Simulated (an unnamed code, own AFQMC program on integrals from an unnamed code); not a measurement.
**The arsenic atom (quartet): AFQMC on the coupled-cluster ladder, 6-31G**

How near does AFQMC come to the top of the ladder for the arsenic atom (quartet)?

Program: unnamed code, Gaussian basis, and an in-house AFQMC program on its integrals; all values are calculated. Level of theory: 6-31G, frozen cores. These are calculated values, not measurements.

Plan: Full CI; PBE (unrestricted); r2SCAN (unrestricted); PBE0 (unrestricted); CCSD(T) on UHF; B3LYP (unrestricted); Full CI; wB97M-V (unrestricted); B2PLYP (unrestricted); Full CI (sextet); CCSDT(Q) on UHF; CCSDTQ on UHF; Phaseless AFQMC, CISD trial on UHF; Phaseless AFQMC, single-determinant trial on UHF; Free-projection AFQMC, CISD trial on UHF.

**1. The atom**

A free atom, in its lowest state of this spin that the program finds. No spin-orbit coupling is included. The filled d shell of As may be among the frozen orbitals whatever the setting's name suggests; the logs give the count.

1 atom, charge 0, spin multiplicity 4.

**2. Full CI**

in.yaml reads:

```yaml
crystal:
  periodic: [false, false, false]
  atoms:
    - {symbol: As, position_ang: [0.000000, 0.000000, 0.000000]}
basis:
  gaussian: {orbitals: 6-31G}
magnetization: {spin_polarized: false, initial_magnetization: 3}
correlation: {method: fci, electrons: outside_noble_gas}
```

Launch:

```sh
$ dft run in.yaml --threads 1 --pin off --events-out ev --progress --plain --max-ram 16896MiB --backend cuda --devices 0, --max-vram 18GiB
```

The log of the run:

```text
Functional definition: HF
  name "HF"
  cite "Fock, Z. Phys. 61, 126 (1930) doi:10.1007/BF01340294"
  parent pbe
  exchange = exact_x
  correlation = 0
245 factors; integrals over basis functions are off by at most 4.3e-8 eV
mean field evaluation 1: about -60786.1414 eV, gradient 4.0e0 eV
mean field evaluation 2: about -60786.1414 eV, gradient 4.0e0 eV
mean field evaluation 4: about -60786.4014 eV, gradient 6.3e-1 eV
mean field evaluation 8: about -60786.4036 eV, gradient 8.1e-5 eV
mean field -60786.40363469 eV, -2233.8591310706 hartree, gradient 8.2e-7 eV, S^2 3.750000; 0 other end points of the search recorded, 0 dependent functions left out
mean field evaluation 16: about -60786.3271 eV, gradient 3.3e0 eV
14 core orbitals not correlated: weight in the atoms' cores, before any rotation towards them, 1.000 or more for the frozen orbitals, at most 0.000 for the correlated occupied ones
reference -60786.40363469 eV, -2233.8591310706 hartree; 4, 1 occupied and 11, 14 virtual orbitals, 245 factors
state -60786.93608956 eV, -2233.8786984260 hartree
Total energy: -60786.93608956 eV, -2233.8786984260 hartree
```

Wall time 1.6 s (1 × NVIDIA H100 80GB HBM3 with 1 thread of AMD EPYC 7R13 (Zen 3), shared host).

From the report: 2,670 determinants, symmetry Au.

**3. PBE (unrestricted)**

in.yaml reads:

```yaml
crystal:
  periodic: [false, false, false]
  atoms:
    - {symbol: As, position_ang: [0.000000, 0.000000, 0.000000]}
basis:
  gaussian: {orbitals: 6-31G}
magnetization: {spin_polarized: true, initial_magnetization: 3}
hamiltonian: {xc: {name: PBE}}
output: {orbitals: {seedname: orbitals}}
```

Launch:

```sh
$ dft run in.yaml --threads 1 --pin off --events-out ev --progress --plain --max-ram 5632MiB --backend cpu
```

The log of the run:

```text
Functional definition: PBE
  name "PBE"
  cite "Perdew, Burke & Ernzerhof, Phys. Rev. Lett. 77, 3865 (1996) doi:10.1103/PhysRevLett.77.3865"
  parent pbe
  parameter kappa = 0.804
  parameter beta = 0.06672455060314922
  exchange = pbe_x(kappa = kappa, mu = beta*pi^2/3)
  correlation = pbe_c(beta = beta)
310 factors; their error is unknown
mean field evaluation 1: about -60820.6132 eV, gradient 3.5e0 eV
mean field evaluation 2: about -60820.6881 eV, gradient 1.4e0 eV
mean field evaluation 4: about -60820.7085 eV, gradient 5.2e-2 eV
mean field evaluation 8: about -60820.6544 eV, gradient 1.2e-4 eV
mean field -60820.65437027 eV, -2235.1178223871 hartree, gradient 4.0e-6 eV, S^2 3.750195; 0 other end points of the search recorded, 0 dependent functions left out
reference -60820.65439579 eV, -2235.1178233249 hartree; 18, 15 occupied and 11, 14 virtual orbitals, 310 factors
Total energy: -60820.65439579 eV, -2235.1178233249 hartree
```

It took 0.33 s on 1 thread of AMD EPYC 7R13 (Zen 3), shared host.

From the report: ⟨S²⟩ of the determinant 3.750 (pure quartet: 3.75).

**4. r2SCAN (unrestricted)**

in.yaml, as its differences from that of step 3:

```diff
@@ -7,3 +7,2 @@
 magnetization: {spin_polarized: true, initial_magnetization: 3}
-hamiltonian: {xc: {name: PBE}}
-output: {orbitals: {seedname: orbitals}}
+hamiltonian: {xc: {name: r2SCAN}}
```

Launched as before.

The log of the run:

```text
Functional definition: r2SCAN
  name "r2SCAN"
  cite "Furness, Kaplan, Ning, Perdew & Sun, J. Phys. Chem. Lett. 11, 8208 (2020) doi:10.1021/acs.jpclett.0c02405"
  cite "Furness, Kaplan, Ning, Perdew & Sun, J. Phys. Chem. Lett. 11, 9248 (2020) doi:10.1021/acs.jpclett.0c03077"
  parent r2scan
  parameter k0 = 0.174
  parameter k1 = 0.065
  parameter a1 = 4.9479
  exchange = r2scan_x(k0 = k0, k1 = k1, a1 = a1)
  correlation = r2scan_c
310 factors; their error is unknown
mean field evaluation 1: about -60829.3636 eV, gradient 2.6e0 eV
mean field evaluation 2: about -60829.4269 eV, gradient 1.5e0 eV
mean field evaluation 4: about -60829.4354 eV, gradient 5.3e-2 eV
mean field evaluation 8: about -60829.3793 eV, gradient 2.6e-4 eV
mean field -60829.37926623 eV, -2235.4384563998 hartree, gradient 9.3e-6 eV, S^2 3.750162; 0 other end points of the search recorded, 0 dependent functions left out
reference -60829.37927482 eV, -2235.4384567156 hartree; 18, 15 occupied and 11, 14 virtual orbitals, 310 factors
Total energy: -60829.37927482 eV, -2235.4384567156 hartree
```

Run time: 0.79 s. Hardware: 1 thread of AMD EPYC 7R13 (Zen 3), shared host.

From the report: ⟨S²⟩ of the determinant 3.750 (pure quartet: 3.75).

**5. PBE0 (unrestricted)**

in.yaml, as its differences from that of step 4:

```diff
@@ -7,2 +7,3 @@
 magnetization: {spin_polarized: true, initial_magnetization: 3}
-hamiltonian: {xc: {name: r2SCAN}}
+hamiltonian: {xc: {name: PBE0}}
+output: {orbitals: {seedname: orbitals}}
```

Same command.

The log of the run:

```text
Functional definition: PBE0
  name "PBE0"
  cite "Adamo & Barone, J. Chem. Phys. 110, 6158 (1999) doi:10.1063/1.478522"
  cite "Perdew, Burke & Ernzerhof, Phys. Rev. Lett. 77, 3865 (1996) doi:10.1103/PhysRevLett.77.3865"
  parent pbe
  parameter a = 0.25
  parameter kappa = 0.804
  parameter beta = 0.06672455060314922
  exchange = (1 - a)*pbe_x(kappa = kappa, mu = beta*pi^2/3) + a*exact_x
  correlation = pbe_c(beta = beta)
195 factors; integrals over basis functions are off by at most 1.9e-4 eV
mean field evaluation 1: about -60822.6493 eV, gradient 2.3e0 eV
mean field evaluation 2: about -60822.6920 eV, gradient 8.8e-1 eV
mean field evaluation 4: about -60822.6954 eV, gradient 3.4e-2 eV
mean field evaluation 8: about -60822.6957 eV, gradient 9.0e-5 eV
mean field -60822.69570030 eV, -2235.1928398823 hartree, gradient 2.4e-6 eV, S^2 3.750186; 0 other end points of the search recorded, 0 dependent functions left out
reference -60822.69571922 eV, -2235.1928405775 hartree; 18, 15 occupied and 11, 14 virtual orbitals, 195 factors
Total energy: -60822.69571922 eV, -2235.1928405775 hartree
```

Run time: 0.36 s. Hardware: 1 thread of AMD EPYC 7R13 (Zen 3), shared host.

From the report: ⟨S²⟩ of the determinant 3.750 (pure quartet: 3.75).

**6. CCSD(T) on UHF**

in.yaml, as its differences from that of step 5:

```diff
@@ -7,3 +7,2 @@
 magnetization: {spin_polarized: true, initial_magnetization: 3}
-hamiltonian: {xc: {name: PBE0}}
-output: {orbitals: {seedname: orbitals}}
+correlation: {method: ccsd_t, electrons: outside_noble_gas, hamiltonian_folder: ham}
```

Launch:

```sh
$ dft run in.yaml --threads 1 --pin off --events-out ev --progress --plain --max-ram 16896MiB --backend cuda --devices 0, --max-vram 18GiB
```

The log of the run, cut to the lines that bear on the results:

```text
Functional definition: HF
  name "HF"
  cite "Fock, Z. Phys. 61, 126 (1930) doi:10.1007/BF01340294"
  parent pbe
[...]
195 factors; integrals over basis functions are off by at most 1.9e-4 eV
[...]
mean field -60786.41387212 eV, -2233.8595072894 hartree, gradient 9.4e-7 eV, S^2 3.750245; 0 other end points of the search recorded, 0 dependent functions left out
14 core orbitals not correlated: weight in the atoms' cores, before any rotation towards them, 1.000 or more for the frozen orbitals, at most 0.000 for the correlated occupied ones
reference -60786.41387212 eV, -2233.8595072894 hartree; 4, 1 occupied and 11, 14 virtual orbitals, 195 factors
second order -0.40455616 eV of doubles, -0.00000000 eV of singles
cycle   1  -0.48856515 eV  change   -8.4e-2 eV  update   2.1e-2
[...]
cycle   7  -0.51944266 eV  change    2.4e-6 eV  update   1.2e-6
perturbative correction -0.00383053 eV, -0.0001407694 hartree
Total energy: -60786.93714531 eV, -2233.8787372243 hartree
```

Wall time 1.8 s (1 × NVIDIA H100 80GB HBM3 with 1 thread of AMD EPYC 7R13 (Zen 3), shared host).

From the report: ⟨S²⟩ of the determinant 3.750 (pure quartet: 3.75); correlation -0.5233 eV; T1 0.005; largest double amplitude 0.03.

This run also writes the integrals to the folder ham.

**7. B3LYP (unrestricted)**

in.yaml reads:

```yaml
crystal:
  periodic: [false, false, false]
  atoms:
    - {symbol: As, position_ang: [0.000000, 0.000000, 0.000000]}
basis:
  gaussian: {orbitals: 6-31G}
magnetization: {spin_polarized: true, initial_magnetization: 3}
hamiltonian: {xc: {name: B3LYP}}
```

Launch:

```sh
$ dft run in.yaml --threads 1 --pin off --events-out ev --progress --plain --max-ram 5632MiB --backend cpu
```

The log of the run, cut to the lines that bear on the results:

```text
Functional definition: B3LYP
  name "B3LYP"
  cite "Stephens, Devlin, Chabalowski & Frisch, J. Phys. Chem. 98, 11623 (1994) doi:10.1021/j100096a001"
  cite "Becke, Phys. Rev. A 38, 3098 (1988) doi:10.1103/PhysRevA.38.3098"
  cite "Lee, Yang & Parr, Phys. Rev. B 37, 785 (1988) doi:10.1103/PhysRevB.37.785"
  cite "Vosko, Wilk & Nusair, Can. J. Phys. 58, 1200 (1980) doi:10.1139/p80-159"
[...]
195 factors; integrals over basis functions are off by at most 1.9e-4 eV
[...]
mean field -60831.03895934 eV, -2235.4994489968 hartree, gradient 6.8e-5 eV, S^2 3.750154; 0 other end points of the search recorded, 0 dependent functions left out
reference -60831.03911045 eV, -2235.4994545499 hartree; 18, 15 occupied and 11, 14 virtual orbitals, 195 factors
Total energy: -60831.03911045 eV, -2235.4994545499 hartree
```

Run time: 0.36 s. Hardware: 1 thread of AMD EPYC 7R13 (Zen 3), shared host.

From the report: ⟨S²⟩ of the determinant 3.750 (pure quartet: 3.75).

**8. Full CI**

in.yaml reads:

```yaml
hamiltonian:
  integrals:
    folder: ../ham
correlation: {method: fci}
```

Launch:

```sh
$ dft run in.yaml --threads 1 --pin off --events-out ev --progress --plain --max-ram 16896MiB --backend cuda --devices 0, --max-vram 18GiB
```

The log of the run:

```text
Functional definition: HF
  name "HF"
  cite "Fock, Z. Phys. 61, 126 (1930) doi:10.1007/BF01340294"
  parent pbe
  exchange = exact_x
  correlation = 0
reference -60786.41387212 eV, -2233.8595072894 hartree; 4, 1 occupied and 11, 14 virtual orbitals, 195 factors
state -60786.93818231 eV, -2233.8787753333 hartree
Total energy: -60786.93818231 eV, -2233.8787753333 hartree
```

It took 1.6 s on 1 × NVIDIA H100 80GB HBM3 with 1 thread of AMD EPYC 7R13 (Zen 3), shared host.

From the report: 2,670 determinants.

**9. wB97M-V (unrestricted)**

in.yaml reads:

```yaml
crystal:
  periodic: [false, false, false]
  atoms:
    - {symbol: As, position_ang: [0.000000, 0.000000, 0.000000]}
basis:
  gaussian: {orbitals: 6-31G}
magnetization: {spin_polarized: true, initial_magnetization: 3}
hamiltonian: {xc: {name: wB97M-V}}
output: {orbitals: {seedname: orbitals}}
```

Launch:

```sh
$ dft run in.yaml --threads 1 --pin off --events-out ev --progress --plain --max-ram 5632MiB --backend cpu
```

The log of the run, cut to the lines that bear on the results:

```text
Functional definition: wB97M-V
  name "wB97M-V"
  cite "Mardirossian & Head-Gordon, J. Chem. Phys. 144, 214110 (2016) doi:10.1063/1.4952647"
  cite "Becke, J. Chem. Phys. 107, 8554 (1997) doi:10.1063/1.475007"
  cite "Vydrov & Van Voorhis, J. Chem. Phys. 133, 244103 (2010) doi:10.1063/1.3521275"
  # Of w^i u^j: cxij and so on, Table III.
[...]
  gx(w, u) = 1 - cx + cx01*u + cx10*w
  gss(w, u) = css00 + css04*u^4 + css10*w + css20*w^2 + css43*w^4*u^3
  gos(w, u) = cos00 + cos10*w + (cos20 + cos21*u)*w^2 + (cos60 + cos61*u)*w^6
[...]
      + integral(e_c_pw_mod_opposite_spin*gos(b97_w_opposite, b97_u_opposite)) + vv10(b, c)
195 factors; integrals over basis functions are off by at most 1.9e-4 eV
51 factors; integrals over basis functions are off by at most 9.6e-5 eV
[...]
mean field -60826.75786480 eV, -2235.3421216739 hartree, gradient 1.3e-5 eV, S^2 3.750182; 0 other end points of the search recorded, 0 dependent functions left out
reference -60826.75788742 eV, -2235.3421225052 hartree; 18, 15 occupied and 11, 14 virtual orbitals, 195 factors
Total energy: -60826.75788742 eV, -2235.3421225052 hartree
```

Run time: 1.5 s. Hardware: 1 thread of AMD EPYC 7R13 (Zen 3), shared host.

From the report: ⟨S²⟩ of the determinant 3.750 (pure quartet: 3.75).

**10. B2PLYP (unrestricted)**

in.yaml reads:

```yaml
crystal:
  periodic: [false, false, false]
  atoms:
    - {symbol: As, position_ang: [0.000000, 0.000000, 0.000000]}
basis:
  gaussian: {orbitals: 6-31G}
magnetization: {spin_polarized: true, initial_magnetization: 3}
hamiltonian: {xc: {name: B2PLYP}}
correlation: {electrons: outside_noble_gas}
```

Same command.

The log of the run, cut to the lines that bear on the results:

```text
Functional definition: B2PLYP
  name "B2PLYP"
  cite "Grimme, J. Chem. Phys. 124, 034108 (2006) doi:10.1063/1.2148954"
  cite "Becke, Phys. Rev. A 38, 3098 (1988) doi:10.1103/PhysRevA.38.3098"
  cite "Lee, Yang & Parr, Phys. Rev. B 37, 785 (1988) doi:10.1103/PhysRevB.37.785"
[...]
195 factors; integrals over basis functions are off by at most 1.9e-4 eV
[...]
mean field -60818.37948759 eV, -2235.0342219907 hartree, gradient 5.3e-6 eV, S^2 3.750158; 0 other end points of the search recorded, 0 dependent functions left out
14 core orbitals not correlated: weight in the atoms' cores, before any rotation towards them, 1.000 or more for the frozen orbitals, at most 0.000 for the correlated occupied ones
reference -60818.37958336 eV, -2235.0342255101 hartree; 4, 1 occupied and 11, 14 virtual orbitals, 195 factors
second order -0.48368163 eV of doubles, -0.00000000 eV of singles
Total energy: -60818.51017740 eV, -2235.0390247525 hartree
```

It took 0.4 s on 1 thread of AMD EPYC 7R13 (Zen 3), shared host.

From the report: ⟨S²⟩ of the determinant 3.750 (pure quartet: 3.75).

**11. Full CI (sextet)**

in.yaml reads:

```yaml
crystal:
  periodic: [false, false, false]
  atoms:
    - {symbol: As, position_ang: [0.000000, 0.000000, 0.000000]}
basis:
  gaussian: {orbitals: 6-31G}
magnetization: {spin_polarized: false, initial_magnetization: 5}
correlation: {method: fci, electrons: outside_noble_gas}
```

Launch:

```sh
$ dft run in.yaml --threads 1 --pin off --events-out ev --progress --plain --max-ram 16896MiB --backend cuda --devices 0, --max-vram 18GiB
```

The log of the run:

```text
Functional definition: HF
  name "HF"
  cite "Fock, Z. Phys. 61, 126 (1930) doi:10.1007/BF01340294"
  parent pbe
  exchange = exact_x
  correlation = 0
245 factors; integrals over basis functions are off by at most 4.3e-8 eV
mean field evaluation 1: about -60771.1737 eV, gradient 1.1e1 eV
mean field evaluation 2: about -60771.6215 eV, gradient 1.1e1 eV
mean field evaluation 4: about -60772.7961 eV, gradient 5.5e-1 eV
mean field evaluation 8: about -60772.8027 eV, gradient 7.8e-6 eV
mean field -60772.80270959 eV, -2233.3593062924 hartree, gradient 1.1e-6 eV, S^2 8.750000; 0 other end points of the search recorded, 0 dependent functions left out
mean field evaluation 16: about -60772.7124 eV, gradient 3.0e0 eV
14 core orbitals not correlated: weight in the atoms' cores, before any rotation towards them, 1.000 or more for the frozen orbitals, at most 0.000 for the correlated occupied ones
reference -60772.80270959 eV, -2233.3593062924 hartree; 5, 0 occupied and 10, 15 virtual orbitals, 245 factors
state -60772.92693873 eV, -2233.3638716288 hartree
Total energy: -60772.92693873 eV, -2233.3638716288 hartree
```

It took 1.6 s on 1 × NVIDIA H100 80GB HBM3 with 1 thread of AMD EPYC 7R13 (Zen 3), shared host.

From the report: 414 determinants, symmetry Au.

**12. CCSDT(Q) on UHF**

in.yaml reads:

```yaml
crystal:
  periodic: [false, false, false]
  atoms:
    - {symbol: As, position_ang: [0.000000, 0.000000, 0.000000]}
basis:
  gaussian: {orbitals: 6-31G}
magnetization: {spin_polarized: true, initial_magnetization: 3}
correlation: {method: ccsdt_q, electrons: outside_noble_gas}
```

Launched as before.

The log of the run, cut to the lines that bear on the results:

```text
Functional definition: HF
  name "HF"
  cite "Fock, Z. Phys. 61, 126 (1930) doi:10.1007/BF01340294"
  parent pbe
[...]
245 factors; integrals over basis functions are off by at most 4.3e-8 eV
[...]
mean field -60786.41388210 eV, -2233.8595076561 hartree, gradient 6.6e-6 eV, S^2 3.750245; 0 other end points of the search recorded, 0 dependent functions left out
14 core orbitals not correlated: weight in the atoms' cores, before any rotation towards them, 1.000 or more for the frozen orbitals, at most 0.000 for the correlated occupied ones
reference -60786.41388210 eV, -2233.8595076561 hartree; 4, 1 occupied and 11, 14 virtual orbitals, 245 factors
second order -0.40459409 eV of doubles, -0.00000000 eV of singles
cycle   1  -0.48859794 eV  change   -8.4e-2 eV  update   2.2e-2
[...]
cycle   9  -0.52444165 eV  change    9.4e-8 eV  update   2.8e-8
perturbative correction 0.00006341 eV, 0.0000023303 hartree
Total energy: -60786.93826034 eV, -2233.8787782011 hartree
```

Wall time 1.2 s (1 × NVIDIA H100 80GB HBM3 with 1 thread of AMD EPYC 7R13 (Zen 3), shared host).

From the report: ⟨S²⟩ of the determinant 3.750 (pure quartet: 3.75); correlation -0.5244 eV; T1 0.004; largest double amplitude 0.03.

**13. CCSDTQ on UHF**

in.yaml, as its differences from that of step 12:

```diff
@@ -7,2 +7,2 @@
 magnetization: {spin_polarized: true, initial_magnetization: 3}
-correlation: {method: ccsdt_q, electrons: outside_noble_gas}
+correlation: {method: ccsdtq, electrons: outside_noble_gas}
```

Launched as before.

The log of the run, cut to the lines that bear on the results:

```text
Functional definition: HF
  name "HF"
  cite "Fock, Z. Phys. 61, 126 (1930) doi:10.1007/BF01340294"
  parent pbe
[...]
245 factors; integrals over basis functions are off by at most 4.3e-8 eV
[...]
mean field -60786.41388210 eV, -2233.8595076561 hartree, gradient 6.6e-6 eV, S^2 3.750245; 0 other end points of the search recorded, 0 dependent functions left out
14 core orbitals not correlated: weight in the atoms' cores, before any rotation towards them, 1.000 or more for the frozen orbitals, at most 0.000 for the correlated occupied ones
reference -60786.41388210 eV, -2233.8595076561 hartree; 4, 1 occupied and 11, 14 virtual orbitals, 245 factors
second order -0.40459409 eV of doubles, -0.00000000 eV of singles
cycle   1  -0.48859804 eV  change   -8.4e-2 eV  update   2.2e-2
[...]
cycle   8  -0.52433736 eV  change   -4.0e-7 eV  update   4.4e-7
Total energy: -60786.93821946 eV, -2233.8787766986 hartree
```

Wall time 2.8 s (1 × NVIDIA H100 80GB HBM3 with 1 thread of AMD EPYC 7R13 (Zen 3), shared host).

From the report: ⟨S²⟩ of the determinant 3.750 (pure quartet: 3.75); correlation -0.5243 eV; T1 0.004; largest double amplitude 0.03.

[end of part 1 of 2]
